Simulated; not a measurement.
# ZnSe: random displacements, part 2 of 2

This session takes ZnSe and sets out to compute energies and forces of randomly disturbed cells.

DFT PBE, scalar-relativistic, plane waves, PAW.

**6. Point rms move = 0.314 Å**

Input file input.yaml:

```yaml
crystal:
  lattice:
    - [5.5770049651, -0.0298751812, 0.2129400078]
    - [0.0298751812, -5.3844750772, 0.0790250653]
    - [-0.2129400078, 0.0790250653, -5.9535227054]
  atoms:
    - { symbol: Zn, position: [0.0405754562, 0.4703565167, 0.5293286805] }
    - { symbol: Zn, position: [0.4868963643, -0.0227888093, 0.5290263838] }
    - { symbol: Zn, position: [0.4550303064, 0.500262518, -0.0443713639] }
    - { symbol: Zn, position: [0.035827473, -0.0009458517, -0.0694193739] }
    - { symbol: Se, position: [0.7856758714, 0.7584425929, 0.7466489092] }
    - { symbol: Se, position: [0.2549823816, 0.2972947245, 0.7343471072] }
    - { symbol: Se, position: [0.2160592052, 0.7245573962, 0.2846046895] }
    - { symbol: Se, position: [0.7249529419, 0.2728209128, 0.2898349677] }
basis:
  ecutwfc: 300.0
kpoints:
  mp_grid: { grid: [4, 4, 4] }
hamiltonian:
  xc: pbe
scf:
  occupations: { method: gaussian, width: 0.05 }
output:
  forces: true
  stress: true
  eigenvalues: true
```

On the command line:

```
$ dft run input.yaml --threads 1 --pin off --max-ram 2560MiB --backend cpu --events-out ev --progress --plain --runs-dir out
```

Output, cut to the lines that bear on the results:

```text
Warning: basis.ecutwfc = 300 eV is below the records' recommended 420 eV, and the density's cutoff is lower with it unless basis.ecutrho_ratio is high enough to keep the records' density cutoff: compare with a run at a higher cutoff
Warning: RAYON_NUM_THREADS=1 ignored (pool sized by the plan → 1); use --threads N
[...]
Pseudopotentials: kind: paw
Pseudopotential: Zn, paw, valence charge 12, recommended cutoff 420 eV (normal), Zn.paw
Pseudopotential: Se, paw, valence charge 16, recommended cutoff 420 eV (normal), Se.paw
Functional definition: PBE
[...]
Crystal: 8 atoms, lattice volume = 178.497 Å³
Basis set: ecut = 300 eV, 2099 PW (Γ), exchange–correlation on 64×64×72 points (8 copies of the dense FFT grid, shifted against one another)
Bands: 68, of which v1, the nominal top of the filled ones, is band 56 counted from 1 (55 counted from 0)
Symmetry: 1 space group operations
Space group: P1 (ITA 1), of the structure as read, at distance tolerance 5.6e-5 Å
k-points: 36 of 64 (time reversal used)
[...]
SCF iter   9: F=-35152.067132 eV  HF=-35152.067132 eV  |F-HF|=5.94e-9  |Δ(HF+E_count)|=   2.44e-7  Δρ=3.67e-6  dr2=3.16e-8  ethr=8.93e-11  ⟨swp⟩=8.3  Hψ=10384  notcnv=0
[...]
SCF converged after 9 iterations
Free energy (F): -35152.067132 eV
[...]
E sigma→0 (E₀):  -35152.067132 eV
Entropy (-TS):   -0.000001 eV (-0.000 meV/atom)
Fermi energy:    7.781246 eV
[...]
--- Forces (eV/Å), atoms counted from 1 ---
  atom   1  Zn    -7.10168460    -4.33949037     6.47676734
  atom   2  Zn     0.52344368    -0.49795948     1.36625135
  atom   3  Zn     4.78045064    -3.89372607    -6.02765103
  atom   4  Zn     1.01286340    -1.53097147    -2.95059354
  atom   5  Se    -2.44626014     1.94065418     0.45520401
  atom   6  Se     2.55369257     9.22509412    -2.36079648
  atom   7  Se     0.92702978    -1.52912787     1.95583409
  atom   8  Se    -0.24953554     0.62554757     1.08501229
[...]
--- Stress (GPa, compression-positive) ---
       15.017191      -0.336224     -13.495856
       -0.336224      14.236135       1.079244
      -13.495856       1.079244      12.446716
  P = ⅓ Tr σ = 13.9000 GPa (139.000 kbar)
--- Band table (eV; the first three rows and the last of 36) ---
[...]
```

It took 36 s on 1 thread of Intel Xeon at 2.50GHz (Skylake/Cascade Lake), shared host; peak memory 0.49 GiB.

**7. At rms move = 0.222 Å**

Input file input.yaml:

```yaml
crystal:
  lattice:
    - [5.6108665205, 0.0654772433, 0.0693651614]
    - [-0.0654772433, -5.4630126296, 0.0387616724]
    - [-0.0693651614, 0.0387616724, -5.6954732269]
  atoms:
    - { symbol: Zn, position: [-0.0034629677, 0.515474702, 0.5167247027] }
    - { symbol: Zn, position: [0.5037534384, -0.0210755537, 0.4661984347] }
    - { symbol: Zn, position: [0.4993486128, 0.467802175, 0.0287416505] }
    - { symbol: Zn, position: [-0.0014283463, -0.0224397153, -0.0215906211] }
    - { symbol: Se, position: [0.726280664, 0.7922420622, 0.7404616502] }
    - { symbol: Se, position: [0.2736992553, 0.2719346207, 0.7491949143] }
    - { symbol: Se, position: [0.2761154393, 0.7750802075, 0.2815843123] }
    - { symbol: Se, position: [0.7256939042, 0.2209815017, 0.2386849564] }
basis:
  ecutwfc: 300.0
kpoints:
  mp_grid: { grid: [4, 4, 4] }
hamiltonian:
  xc: pbe
scf:
  occupations: { method: gaussian, width: 0.05 }
output:
  forces: true
  stress: true
  eigenvalues: true
```

On the command line:

```
$ dft run input.yaml --threads 1 --pin off --max-ram 2560MiB --backend cpu --events-out ev --progress --plain --runs-dir out
```

Output, cut to the lines that bear on the results:

```text
[...]
SCF converged after 8 iterations
Free energy (F): -35154.577568 eV
[...]
E sigma→0 (E₀):  -35154.577568 eV
Fermi energy:    8.132631 eV
[...]
--- Forces (eV/Å), atoms counted from 1 ---
  atom   1  Zn    -0.28008913     0.10615724     0.14855607
  atom   2  Zn     3.20479950    -4.54537044    -4.30646732
  atom   3  Zn    -0.34464956    -2.10004238     0.27561276
  atom   4  Zn     1.45796401    -1.16058321    -0.92240510
  atom   5  Se     0.39232202     2.59862884    -0.62012779
  atom   6  Se    -1.44081476     0.99492682     0.80965711
  atom   7  Se    -6.13647844     5.10713467     5.05848746
  atom   8  Se     3.14694008    -1.00086921    -0.44330243
[...]
--- Stress (GPa, compression-positive) ---
       12.783223      -6.497416      -9.098003
       -6.497416      11.017830       2.710643
       -9.098003       2.710643      11.172694
  P = ⅓ Tr σ = 11.6579 GPa (116.579 kbar)
--- Band table (eV; the first three rows and the last of 36) ---
[...]
```

It took 38 s on 1 thread of Intel Xeon at 2.50GHz (Skylake/Cascade Lake), shared host; peak memory 0.49 GiB.

**8. At rms move = 0.324 Å**

Input file input.yaml:

```yaml
crystal:
  lattice:
    - [5.5528491544, 0.0004061576, 0.0701670603]
    - [-0.0004061576, -5.6480171207, -0.0217271875]
    - [-0.0701670603, -0.0217271875, -5.6934924726]
  atoms:
    - { symbol: Zn, position: [0.0017952041, 0.5027675857, 0.4782422466] }
    - { symbol: Zn, position: [0.5417490337, 0.0231731638, 0.5220474058] }
    - { symbol: Zn, position: [0.4769309276, 0.5102404951, -0.0272185366] }
    - { symbol: Zn, position: [-0.0099481917, -0.0822073187, 0.0623923883] }
    - { symbol: Se, position: [0.7332213447, 0.7724538888, 0.688547146] }
    - { symbol: Se, position: [0.2723831823, 0.2991056187, 0.7572062112] }
    - { symbol: Se, position: [0.2624986147, 0.7387138472, 0.229739688] }
    - { symbol: Se, position: [0.7213698847, 0.2357527193, 0.2890434507] }
basis:
  ecutwfc: 300.0
kpoints:
  mp_grid: { grid: [4, 4, 4] }
hamiltonian:
  xc: pbe
scf:
  occupations: { method: gaussian, width: 0.05 }
output:
  forces: true
  stress: true
  eigenvalues: true
```

On the command line:

```
$ dft run input.yaml --threads 1 --pin off --max-ram 2560MiB --backend cpu --events-out ev --progress --plain --runs-dir out
```

Output, cut to the lines that bear on the results:

```text
[...]
SCF converged after 9 iterations
Free energy (F): -35152.872208 eV
[...]
E sigma→0 (E₀):  -35152.872208 eV
Fermi energy:    7.742496 eV
[...]
--- Forces (eV/Å), atoms counted from 1 ---
  atom   1  Zn     0.19347184     0.18014975    -0.37674681
  atom   2  Zn    -6.04136454    -2.26518941    -0.21648983
  atom   3  Zn     3.40333138    -2.13159906    -2.19556658
  atom   4  Zn    -4.19318000    -3.40635826     2.99962765
  atom   5  Se     3.94769955     4.90911096    -4.82422346
  atom   6  Se    -3.33357701     4.14648652     2.95427441
  atom   7  Se     3.22674914     1.37800941    -3.16331757
  atom   8  Se     2.79691148    -2.81060068     4.82241476
[...]
--- Stress (GPa, compression-positive) ---
       14.897824       1.919933      -5.546362
        1.919933      16.774214      -6.149289
       -5.546362      -6.149289      13.237243
  P = ⅓ Tr σ = 14.9698 GPa (149.698 kbar)
--- Band table (eV; the first three rows and the last of 36) ---
[...]
```

Run time: 44 s. Hardware: 1 thread of Intel Xeon at 2.50GHz (Skylake/Cascade Lake), shared host; peak memory 0.49 GiB.

**9. Point rms move = 0.193 Å**

Input file input.yaml:

```yaml
crystal:
  lattice:
    - [6.0098685813, 0.0528972413, 0.1000157528]
    - [-0.0528972413, -5.7975611585, 0.0979017249]
    - [-0.1000157528, 0.0979017249, -5.7266047079]
  atoms:
    - { symbol: Zn, position: [0.0266452653, 0.53194906, 0.5103696548] }
    - { symbol: Zn, position: [0.4939784864, 0.0067932844, 0.4855575372] }
    - { symbol: Zn, position: [0.4910753102, 0.4656996728, 0.0105494958] }
    - { symbol: Zn, position: [0.0079150945, -0.019706493, 0.0090924901] }
    - { symbol: Se, position: [0.7495358594, 0.7578812766, 0.7288273352] }
    - { symbol: Se, position: [0.2574302482, 0.2461717128, 0.7340593063] }
    - { symbol: Se, position: [0.2159286685, 0.7643290876, 0.297914269] }
    - { symbol: Se, position: [0.7574910675, 0.246882399, 0.2236299115] }
basis:
  ecutwfc: 300.0
kpoints:
  mp_grid: { grid: [4, 4, 4] }
hamiltonian:
  xc: pbe
scf:
  occupations: { method: gaussian, width: 0.05 }
output:
  forces: true
  stress: true
  eigenvalues: true
```

On the command line:

```
$ dft run input.yaml --threads 1 --pin off --max-ram 2560MiB --backend cpu --events-out ev --progress --plain --runs-dir out
```

Output, cut to the lines that bear on the results:

```text
Warning: basis.ecutwfc = 300 eV is below the records' recommended 420 eV, and the density's cutoff is lower with it unless basis.ecutrho_ratio is high enough to keep the records' density cutoff: compare with a run at a higher cutoff
Warning: RAYON_NUM_THREADS=1 ignored (pool sized by the plan → 1); use --threads N
[...]
[... 4 set-up lines as earlier in the session ...]
[...]
Crystal: 8 atoms, lattice volume = 199.397 Å³
Basis set: ecut = 300 eV, 2345 PW (Γ), exchange–correlation on 72×72×72 points (8 copies of the dense FFT grid, shifted against one another)
Bands: 68, of which v1, the nominal top of the filled ones, is band 56 counted from 1 (55 counted from 0)
[... 1 set-up line as earlier in the session ...]
Space group: P1 (ITA 1), of the structure as read, at distance tolerance 5.8e-5 Å
k-points: 36 of 64 (time reversal used)
[...]
SCF iter   9: F=-35156.374333 eV  HF=-35156.374333 eV  |F-HF|=4.31e-9  |Δ(HF+E_count)|=   1.89e-7  Δρ=1.40e-6  dr2=6.45e-9  ethr=8.93e-11  ⟨swp⟩=8.0  Hψ=8034  notcnv=0
[...]
SCF converged after 9 iterations
Free energy (F): -35156.374333 eV
[...]
E sigma→0 (E₀):  -35156.374333 eV
Fermi energy:    6.142841 eV
[...]
--- Forces (eV/Å), atoms counted from 1 ---
  atom   1  Zn    -1.77986294     1.86231535    -1.30945743
  atom   2  Zn     1.02082217    -0.35816634    -0.14547033
  atom   3  Zn     0.17400390    -0.70502536     0.25794828
  atom   4  Zn    -0.38887118    -0.27565060     0.59272702
  atom   5  Se    -0.27792650     0.31302340    -0.64671916
  atom   6  Se    -0.63596715    -0.08764620    -0.44380222
  atom   7  Se     1.84700912    -0.67873300     2.66117662
  atom   8  Se     0.04079589    -0.07009448    -0.96640172
[...]
--- Stress (GPa, compression-positive) ---
       -1.154517      -1.554160      -0.291103
       -1.554160       0.129988      -0.026769
       -0.291103      -0.026769       0.316066
  P = ⅓ Tr σ = -0.2362 GPa (-2.362 kbar)
--- Band table (eV; the first three rows and the last of 36) ---
[...]
```

It took 52 s on 1 thread of Intel Xeon at 2.50GHz (Skylake/Cascade Lake), shared host; peak memory 0.52 GiB.

**10. The scan collected**

Collected from the runs (energy zero: the undisturbed cell):

| rms move (Å) | ΔE (meV/atom) | largest force (eV/Å) | shortest distance (Å) | pressure (GPa) | gap on the mesh (eV) |
| --- | --- | --- | --- | --- | --- |
| 0.000 | 0.0 | 0.00 | 2.45 | 2.2 | 1.30 |
| 0.103 | 165.6 | 2.11 | 2.22 | 11.2 | 1.33 |
| 0.193 | 145.8 | 3.31 | 2.18 | -0.2 | 0.74 |
| 0.222 | 370.4 | 9.45 | 1.95 | 11.7 | 1.31 |
| 0.314 | 684.2 | 10.55 | 1.90 | 13.9 | 0.27 |
| 0.324 | 583.6 | 7.93 | 1.99 | 15.0 | 0.99 |

**11. Results**

The summary covers parts 1 to 2.

| quantity | value |
| --- | --- |
| costliest cell | 684.2 meV/atom at an rms move of 0.314 Å |

What this shows: Cutoff, mesh or smearing here differ from converged choices, so read the numbers with care. The cost runs from 145.8 to 684.2 meV/atom. Energy over the square of the rms move lies between 3.9 and 15.5 eV/Å² per atom; a harmonic solid under isotropic random moves would keep it roughly constant, while strain and close contacts change it. The gap on the mesh stays between 0.27 and 1.33 eV. The settings are coarse, so take the values as rough.
